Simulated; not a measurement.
# B hopping on Si (110)

Aim: for Si, locate the resting places of an adsorbed B and the barriers between them.

Method: DFT PBE+D3(BJ), scalar-relativistic, plane waves, PAW.

7 further runs of the same task are left out: 7 set aside as unsound or not needed.

## (1) Starting point

It takes space group Pma2 (No. 28, orthorhombic). The conventional cell has a = 3.834 Å, b = 5.422 Å, c = 22.750 Å, α = 90.00°, β = 90.00°, γ = 90.00°. Around Si (site symmetry m) lie 3 Si at 2.35 Å. Si (site symmetry m) is surrounded by 4 Si at 2.35 to 2.37 Å. Si (site symmetry m) has 4 Si at 2.30 to 2.37 Å as nearest neighbours. Si (site symmetry m) has 3 Si at 2.29 to 2.30 Å as nearest neighbours.

As a file:

```
Si
1.0
     7.66719    0.00000    0.00000
     0.00000    5.42152    0.00000
     0.00000    0.00000   22.75039
Si
16
Direct
  0.25000 0.00000 0.37362
  0.75000 0.00000 0.37362
  0.50000 0.25000 0.37362
  0.00000 0.25000 0.37362
  0.50000 0.50000 0.45787
  0.00000 0.50000 0.45787
  0.75000 0.75000 0.45787
  0.25000 0.75000 0.45787
  0.75000 0.00396 0.54250
  0.25000 0.00396 0.54250
  0.00000 0.24604 0.54250
  0.50000 0.24604 0.54250
  0.00000 0.50890 0.62203
  0.50000 0.50890 0.62203
  0.25000 0.74110 0.62203
  0.75000 0.74110 0.62203
```

Miller indices refer to the conventional cell of the relaxed bulk, Fd-3m (No. 227): a = 5.422 Å, b = 5.422 Å, c = 5.422 Å, α = 90.00°, β = 90.00°, γ = 90.00°.

This (110) slab, 5.8 Å thick as cut, with 17 Å of vacuum, in a 2×1 surface cell; its outer planes are Si (top) and Si (bottom), was relaxed beforehand with its lower half held: -10168.1514 eV, work function 4.73 eV (top face), 4.82 eV (bottom face), dipole along +c 0.020 e·Å per cell.

## (2) B near a hollow (nearest Si) site

input.yaml reads:

```yaml
crystal:
  lattice:
    - [7.6671877214, 0.0, 0.0]
    - [0.0, 5.4215204304, 0.0]
    - [0.0, 0.0, 24.750390791]
  atoms:
    - { symbol: Si, position: [0.25, 0.0, 0.3434289208] }
    - { symbol: Si, position: [0.75, 0.0, 0.3434289208] }
    - { symbol: Si, position: [0.5, 0.25, 0.3434289208] }
    - { symbol: Si, position: [0.0, 0.25, 0.3434289208] }
    - { symbol: Si, position: [0.5, 0.5, 0.4208740387] }
    - { symbol: Si, position: [0.0, 0.5, 0.4208740387] }
    - { symbol: Si, position: [0.75, 0.75, 0.4208740387] }
    - { symbol: Si, position: [0.25, 0.75, 0.4208740387] }
    - { symbol: Si, position: [0.75, 0.0039556572, 0.4986656695] }
    - { symbol: Si, position: [0.25, 0.0039556572, 0.4986656695] }
    - { symbol: Si, position: [0.0, 0.2460443428, 0.4986656695] }
    - { symbol: Si, position: [0.5, 0.2460443428, 0.4986656695] }
    - { symbol: Si, position: [0.0, 0.5088953804, 0.5717673629] }
    - { symbol: Si, position: [0.5, 0.5088953804, 0.5717673629] }
    - { symbol: Si, position: [0.25, 0.7411046196, 0.5717673629] }
    - { symbol: Si, position: [0.75, 0.7411046196, 0.5717673629] }
    - { symbol: B, position: [0.0078255551, 1.0034906268, 0.557222138], spin: 1.0 }
basis:
  ecutwfc: 420
kpoints:
  mp_grid: { grid: [4, 6, 1] }
hamiltonian:
  xc: pbe
  dispersion: d3bj
scf:
  occupations: { method: gaussian, width: 0.05 }
output:
  forces: true
  eigenvalues: true
  populations: true
  write_density: true
  write_potential: true
  elf: true
  volumetric_format: npy
magnetization:
  spin_polarized: true
relax:
  adjacent_minimum: "off"
  f_tol: 0.02
  max_steps: 70
  constraints: [{ sites: [0, 1, 2, 3, 4, 5, 6, 7] }]
efield:
  axis: 3
  dipole_correction: true
  ramp_width: 0.04
```

The run is started by

```
$ dft run input.yaml --threads 4 --pin off --max-ram 12288MiB --backend cpu --events-out ev --progress --plain --runs-dir out
```

Standard output, shortened:

```text
Warning: RAYON_NUM_THREADS=4 ignored (pool sized by the plan → 4); use --threads N
[...]
Pseudopotentials: kind: paw
Pseudopotential: Si, paw, valence charge 4, recommended cutoff 420 eV (normal), Si.paw
Pseudopotential: B, paw, valence charge 3, recommended cutoff 420 eV (normal), B.paw
Functional definition: PBE
[...]
Crystal: 17 atoms, lattice volume = 1028.820 Å³
Basis set: ecut = 420 eV, 20069 PW (Γ), exchange–correlation on 108×80×360 points (8 copies of the dense FFT grid, shifted against one another)
Bands: 51, of which v1, the nominal top of the filled ones, is band 34 counted from 1 (33 counted from 0)
Symmetry: 1 space group operations
k-points: 14 of 24 (time reversal used)
[...]
Starting moments: Σ|m| = 1 μB on 1 of 17 sites
[...]
WARN: dispersion: an atom stands within reach of a switch of its C6 between two reference coordination numbers of its element: through that C6 alone, e_disp changes by 0.025 eV or more while the distances to its neighbours run over a stretch of 0.05 Å that contains this geometry (sites [...]
WARN: The output density's exchange-correlation potential varies sharply where the density is thin. Do not read a vacuum level from v_tot or v_xc, or from such a field of the output density. On a cell that repeats whose density bears no net charge and no dipole along the vacuum's axis use [...]
    - { symbol: Si, position: [0.00022512773590647884, 0.4103886180366175, 0.5791570199282652] }
    - { symbol: Si, position: [0.500142063384569, 0.593765694033316, 0.5808453326017556] }
    - { symbol: Si, position: [0.1994958243463654, 0.7628071595078699, 0.5808613060474775] }
    - { symbol: Si, position: [0.8009570042559243, 0.7628880743033921, 0.5808607766041948] }
    - { symbol: B, position: [0.0003384586605472804, 1.0262553104325753, 0.5963739077524866] }
--- Löwdin populations: 17 sites ---
  site symbol       q [e]    m [muB]
     0     Si      3.9612     0.5918
     1     Si      3.9611     0.5921
     2     Si      3.9951    -0.4088
     3     Si      3.9534    -0.4909
     4     Si      3.9393     0.0703
     5     Si      3.9406     0.0582
     6     Si      3.9403    -0.0215
     7     Si      3.9403    -0.0215
     8     Si      3.9171     0.0455
     9     Si      3.9165     0.0454
    10     Si      3.9226     0.0064
    11     Si      3.9655    -0.0160
    12     Si      3.8530    -0.0150
    13     Si      3.9363     0.3627
    14     Si      3.8296     0.0322
    15     Si      3.8296     0.0326
    16      B      3.4037     0.0377
  spilling = 0.011862 (of n_electrons = 67.000000)
```

Wall time 23 min (4 threads of Arm Neoverse N1, shared host); peak memory 2.4 GiB.

The steps of the relaxation:

```
step  E - E(step 1) (eV/cell)  largest force component (eV/Å)
   1                   0.0000                          1.4651
   2                  -0.3814                          1.1838
   3                  -0.8831                          0.9667
   4                  -1.3120                          1.0160
   5                  -1.5914                          0.7793
   6                  -1.7464                          0.3875
   7                  -1.8071                          0.1383
   8                  -1.8158                          0.0799
   9                  -1.8175                          0.0383
  10                  -1.8179                          0.0038
```

Step 1 is the start.

The cell repeats along c, and a dipole correction in the vacuum removes the field between the copies.

Atoms 1, 2, 3, 4, 5, 6, 7, 8, counted from 1, stay fixed.

Read from this run: work function 4.42 eV (top face), 4.78 eV (bottom face); dipole along +c 0.083 e·Å per cell.

Per atom:

| atom | moment in the atom's sphere (μB) | Löwdin electrons |
| --- | --- | --- |
| Si1 | 0.17 | 3.96 |
| Si2 | 0.17 | 3.96 |
| Si3 | -0.10 | 4.00 |
| Si4 | -0.13 | 3.95 |
| Si5 | 0.03 | 3.94 |
| Si6 | 0.02 | 3.94 |
| Si7 | 0.00 | 3.94 |
| Si8 | 0.00 | 3.94 |
| Si9 | 0.02 | 3.92 |
| Si10 | 0.02 | 3.92 |
| Si11 | 0.00 | 3.92 |
| Si12 | 0.00 | 3.97 |
| Si13 | 0.00 | 3.85 |
| Si14 | 0.13 | 3.94 |
| Si15 | 0.01 | 3.83 |
| Si16 | 0.01 | 3.83 |
| B17 | 0.02 | 3.40 |

The Löwdin counts miss 0.79 of the 67 electrons, which the atomic orbitals do not span, so they are no charges.

Density in a lattice plane of the grid's cell (edges 7.67 and 24.75 Å, at 0.000 of the third edge), which holds Si and B.

Ten even steps from ' ' (0.00 e/Å³) to '@' (0.40 e/Å³):
```
                
                
                
                
                
                
..              
@@@@::      ::@@
====++::..::++==
==@@..%%--%%..@@
..--##::  ::##--
..::++::..::++::
--@@::@@--@@::@@
..::++::..::++::
                
                
                
                
                
                
```
Columns run along the first of these edges and rows up along the second, over one cell in 8 and 20 even steps from the bottom left corner. Atoms in the plane (fractional): Si at (0.25, 0.34), Si at (0.75, 0.34), Si at (0.75, 0.50), Si at (0.25, 0.50), B at (0.00, 0.60).

ELF in the same plane.

Ten even steps from ' ' (0.00) to '@' (0.88):
```
                
                
                
                
                
                
--==::      ::==
  @@++..  ..++@@
::--##--  --##--
++@@++%%--%%++@@
..--%%==  ==%%--
  --##--  --##--
==%%==%%==%%==%%
..##@@##::##@@##
  ..--      --..
                
                
                
                
                
```
Columns run along the first of these edges and rows up along the second, over one cell in 8 and 20 even steps from the bottom left corner. Atoms in the plane (fractional): Si at (0.25, 0.34), Si at (0.75, 0.34), Si at (0.75, 0.50), Si at (0.25, 0.50), B at (0.00, 0.60).

Both are smooth fields of the valence electrons: close to the nuclei they are not physical.

Spin density (up less down) in a lattice plane of the grid's cell (edges 7.67 and 24.75 Å, at 0.000 of the third edge), which holds Si and B.

Ten even steps from '0' (-0.01 e/Å³) to '9' (0.09 e/Å³):
```
11111111
11111111
11111111
11111111
11111111
11111111
11111111
11111111
11111111
11111111
11111111
01310131
00200020
13931393
11111111
11111111
11111111
11111111
11111111
11111111
```
Columns run along the first of these edges and rows up along the second, over one cell in 8 and 20 even steps from the bottom left corner. Atoms in the plane (fractional): Si at (0.25, 0.34), Si at (0.75, 0.34), Si at (0.75, 0.50), Si at (0.25, 0.50), B at (0.00, 0.60).

Outside the cores ELF peaks at 0.95 on the Si–Si line, 1.1 Å from Si; 0.95 on the B–Si line, 1.0 Å from B; 0.94 beside Si, off the lines to its neighbours, 1.2 Å from Si.

## (3) B near a bridge (Si-Si) site

input.yaml, as its differences from that of step 2:

```diff
@@ -22,3 +22,3 @@
     - { symbol: Si, position: [0.75, 0.7411046196, 0.5717673629] }
-    - { symbol: B, position: [0.0078255551, 1.0034906268, 0.557222138], spin: 1.0 }
+    - { symbol: B, position: [0.3828255551, 0.6314557536, 0.6364128068], spin: 1.0 }
 basis:
```

The run is started by

```
$ dft run input.yaml --threads 4 --pin off --max-ram 12288MiB --backend cpu --events-out ev --progress --plain --runs-dir out
```

Standard output:

```text
Warning: RAYON_NUM_THREADS=4 ignored (pool sized by the plan → 4); use --threads N
Engine: dft, aarch64-unknown-linux-gnu
[... 4 set-up lines as earlier in the session ...]
  parameter kappa = 0.804
  parameter beta = 0.06672455060314922
  exchange = pbe_x(kappa = kappa, mu = beta*pi^2/3)
  correlation = pbe_c(beta = beta)
Crystal: 17 atoms, lattice volume = 1028.820 Å³
Basis set: ecut = 420 eV, 20069 PW (Γ), exchange–correlation on 108×80×360 points (8 copies of the dense FFT grid, shifted against one another)
Bands: 51, of which v1, the nominal top of the filled ones, is band 34 counted from 1 (33 counted from 0)
[... 1 set-up line as earlier in the session ...]
k-points: 14 of 24 (time reversal used)
Non-local potential: Si, projectors of the file, l = 0: 2, l = 1: 2, l = 2: 2
Non-local potential: B, projectors of the file, l = 0: 2, l = 1: 2, l = 2: 1
PAW form: soft (Blöchl's): semilocal exchange-correlation on the pseudo side does not see the compensation charge
PAW one-centre angular grid: Si, 110 points (default); XC on 64 Gauss nodes
PAW one-centre angular grid: B, 110 points (default); XC on 64 Gauss nodes
Initial density: superposition of atomic densities (neutral atoms: chi_scale 0, normalization atom)
Starting moments: Σ|m| = 1 μB on 1 of 17 sites
Initial wavefunctions: pseudopotential atomic-orbital guess
Functional: x = pbe(κ = 0.804, μ = 0.2195149727645171), c = pbe(β = 0.06672455060314922)
SCF iter   1: F=—  HF=-10323.959772 eV  |F-HF|=—  |Δ(HF+E_count)|=         —  Δρ=1.39e-2 (↑1.28e-2 ↓1.39e-2)  dr2=1.25e1  dr2_m=2.76e-2  M=0.632 μB ∫|m|=0.948 μB  β_m=0.30  ethr=3.10e-3  p=-0.000 e·Å  D=-2.64e-8 V/Å  ΔV_dip=0.00 eV  dr2_dipole=1.19e0  V_vac-E_F(+/−)=6.37/6.37 eV  ⟨swp⟩=8.2  Hψ=8206  notcnv=0  defer=41
efield: sawtooth ramp at fractional position 0.9699 (placed from the atoms, in the widest stretch of the axis that holds none; the zero of the levels goes with the place), width 0.0400; the density the first Hamiltonian is built on has a dipole p = -0.000 e·Å; the dipole correction subtracts the counter field D = -2.64e-8 V/Å, which shifts the + side's vacuum level by +0.00 eV against the − side's; the planar-averaged density in the ramp window peaks in size at 4.3e-8 e/Å³
preconditioner: auto → LDOS  [metal: Δε(μ)=0.039 eV  Ē_g=7.439 eV  σ=0.050 eV  W_gap=0.41  n_scr=98 (ndim 8)  ℏωp=9.5 eV  f_vac=0.566  D(μ)=7.40/eV (n_scr^D=22)]
spin=Collinear: LDOS preconditioning applied to the charge; magnetization (m = ρ↑ − ρ↓) channel mixes plain (no charge-response kernel on spin).
SCF iter   2: F=—  HF=-10322.355688 eV  |F-HF|=—  |Δ(HF+E_count)|=    1.60e0  Δρ=9.01e-3 (↑8.30e-3 ↓9.01e-3)  dr2=4.57e0  dr2_m=2.34e-2  M=0.535 μB ∫|m|=0.826 μB  β_m=0.30  ethr=3.10e-3  p=-0.020 e·Å  D=-3.46e-3 V/Å  ΔV_dip=0.09 eV  dr2_dipole=2.90e-1  V_vac-E_F(+/−)=6.01/5.92 eV  ⟨swp⟩=2.7  Hψ=2450  notcnv=0  defer=273  κ⁻¹=1.0e0(r=1)
SCF iter   3: F=—  HF=-10321.530818 eV  |F-HF|=—  |Δ(HF+E_count)|=   8.25e-1  Δρ=3.55e-3 (↑3.55e-3 ↓3.33e-3)  dr2=6.77e-1  dr2_m=2.16e-2  M=0.377 μB ∫|m|=0.703 μB  β_m=0.30  ethr=3.10e-3  p=-0.048 e·Å  D=-8.36e-3 V/Å  ΔV_dip=0.21 eV  dr2_dipole=2.03e-5  V_vac-E_F(+/−)=5.55/5.34 eV  ⟨swp⟩=2.7  Hψ=2068  notcnv=0  defer=273  κ⁻¹=2.0e-2(r=2)
SCF iter   4: F=—  HF=-10321.463958 eV  |F-HF|=—  |Δ(HF+E_count)|=   6.69e-2  Δρ=1.41e-3 (↑1.41e-3 ↓1.41e-3)  dr2=8.35e-2  dr2_m=1.28e-2  M=0.344 μB ∫|m|=0.693 μB  β_m=0.30  ethr=1.01e-3  p=-0.059 e·Å  D=-1.03e-2 V/Å  ΔV_dip=0.26 eV  dr2_dipole=2.56e-3  V_vac-E_F(+/−)=5.33/5.07 eV  ⟨swp⟩=2.2  Hψ=1806  notcnv=0  defer=318  κ⁻¹=2.2e-3(r=3)
[... 48 lines left out ...]
relax step   2: F+E_penalty+E_count = -10321.75015642 eV  Δ(F+E_penalty+E_count) = -2.224e-1 eV  max|allowed force component| = 6.150e-1 eV/Å  Δτ_max = 0.0819 Å  (9 SCF iters, dr2 threshold 8.33e-5 eV, accepted)
relax step   4: F+E_penalty+E_count = -10322.10486921 eV  Δ(F+E_penalty+E_count) = -1.475e-1 eV  max|allowed force component| = 4.800e-1 eV/Å  Δτ_max = 0.1949 Å  (12 SCF iters, dr2 threshold 2.22e-5 eV, accepted)
[... 1 line left out ...]
efield: sawtooth ramp at fractional position 0.9699 (handed on by an earlier solve), width 0.0400; the density the first Hamiltonian is built on has a dipole p = -0.104 e·Å; the dipole correction subtracts the counter field D = -1.83e-2 V/Å, which shifts the + side's vacuum level by +0.45 eV against the − side's; the planar-averaged density in the ramp window peaks in size at 2.8e-8 e/Å³
[... 1 line left out ...]
spin=Collinear: LDOS preconditioning applied to the charge; magnetization (m = ρ↑ − ρ↓) channel mixes plain (no charge-response kernel on spin).
[... 1 line left out ...]
density mixer auto → msr1: a metal under ldos (density of states about μ 0.75 of a free-electron gas's, 98 screened modes)
[... 10 lines left out ...]
Step cancelled. What follows is not a result of the run: it is the report of the last solve that finished, which converged after 12 SCF iterations.
Magnetization: -0.3615 μB (33.3193 up, 33.6807 down)
Absolute magnetization: 2.3794 μB (∫|ρ↑−ρ↓|, with the PAW one-centre terms)
Spin contamination: 0.9460 ħ² per cell (⟨S²⟩ above its minimum at these occupations)
Per-site moments (μB) at R_I (Å): [(0.1343293487893812, 0.968379724100522), (-0.1397410578242502, 0.9683797241005218), (-0.11133433791992625, 0.9683797241005218), (-0.12474234965263481, 0.968379724100522), (-0.00714474395375775, 0.968379724100522), (0.00021419733122785638, 0.968379724100522), (-0.012205933922731666, 0.9621543269210341), (-0.02830771649397465, 0.968379724100522), (0.008980161456243311, 0.9619389123314597), (0.012331604212150443, 0.9594940120522144), (-0.002591002807753693, 0.9658943470382497), (0.0017718119845433861, 0.9563065487809823), (0.12160883386686494, 0.9731594294818606), (-0.0008696358086271816, 0.7843170701971254), (0.002057038047223807, 0.7925580959464348), (0.008988560583479877, 0.9813992872612362), (0.006855702856013121, 0.7843170701971254)]
Free energy (F): -10322.104869 eV
Harris-Foulkes:  -10322.104869 eV  (|F-HF|=2.63e-7)
Internal energy: -10322.094782 eV  (E = F + TS)
E sigma→0 (E₀):  -10322.099826 eV
Entropy (-TS):   -0.010087 eV (-0.593 meV/atom)
Fermi energy:    -1.459741 eV
Dipole field:    D = -0.018374 V/Å  (p = -0.104465 e·Å, saw-weighted, corrected)
Work function:   Φ+ = 5.2912 eV   Φ− = 4.8364 eV
Levels:          The Fermi level and band energies are counted from a zero that moves with the ramp; work functions are not
--- Per-component energies (eV) ---
  E_band       = -413.695077
  E_kinetic    = 671.297158
  E_local      = -18888.712029  (includes V_loc(G=0)·N_el)
  E_nonlocal   = 429.977803
  E_hartree    = 9091.844670
  E_xc         = -903.486351
  E_vxc        = -769.711485  (∫ρ·V_xc dr)
  E_paw        = -8280.223687  (= ΣΔE_a)
  E_vpaw       = -39.531122  (= ΣTr[D̂ρ^β])
  E_aug_tail   = 0.000100  (compensation charges beyond the density's cutoff)
  E_efield     = 0.000960  (sawtooth field / dipole correction)
  E_vefield    = -0.694168  (∫n·V_field dr)
  E_ewald      = 7561.481765
  E_disp       = -4.275171  (pairwise vdW)
  E_smearing   = -0.010087  (= −TS)
  E_closure    = 0.000000  (closes the sum)
  Σ components = -10322.104869   (vs F -10322.104869, Δ=0.00e0)
--- Forces (eV/Å), atoms counted from 1 ---
  atom   1  Si     0.04140384     0.44988417     0.14345316
  atom   2  Si    -0.02780399     0.52687046     0.16951770
  atom   3  Si    -0.02354864    -0.45580358     0.18203390
  atom   4  Si     0.00484018    -0.47035572     0.20570930
  atom   5  Si     0.07448519     0.07026893    -0.19517296
  atom   6  Si    -0.08587847     0.10921164    -0.29427522
  atom   7  Si     0.11276826    -0.20723896    -0.19926989
  atom   8  Si    -0.13534446    -0.10859396    -0.06277301
  atom   9  Si     0.00430226    -0.01772777     0.03234873
  atom  10  Si     0.02616366     0.02254144     0.08700849
  atom  11  Si    -0.04402809    -0.01910552     0.11755069
  atom  12  Si     0.02243145     0.05232152     0.05047560
  atom  13  Si    -0.04870315     0.20260041    -0.15299381
  atom  14  Si     0.02879714    -0.13328581    -0.01483520
  atom  15  Si    -0.11264397    -0.12037078     0.16307049
  atom  16  Si    -0.31735695    -0.08629377     0.01560651
  atom  17  B      0.48002665     0.18483961    -0.24746511
  max |Σ_I F_I| component: 2.38e-4 eV/Å
--- Band table (eV; the first three rows and the last of 28) ---
[... 4 lines left out ...]
End of that report.
Error: SIGTERM received: cancelled by the caller after 9 completed SCF iterations
```

Run time: 22 min. Hardware: 4 threads of Arm Neoverse N1, shared host.

It was stopped at the time limit.

[end of part 1 of 3]
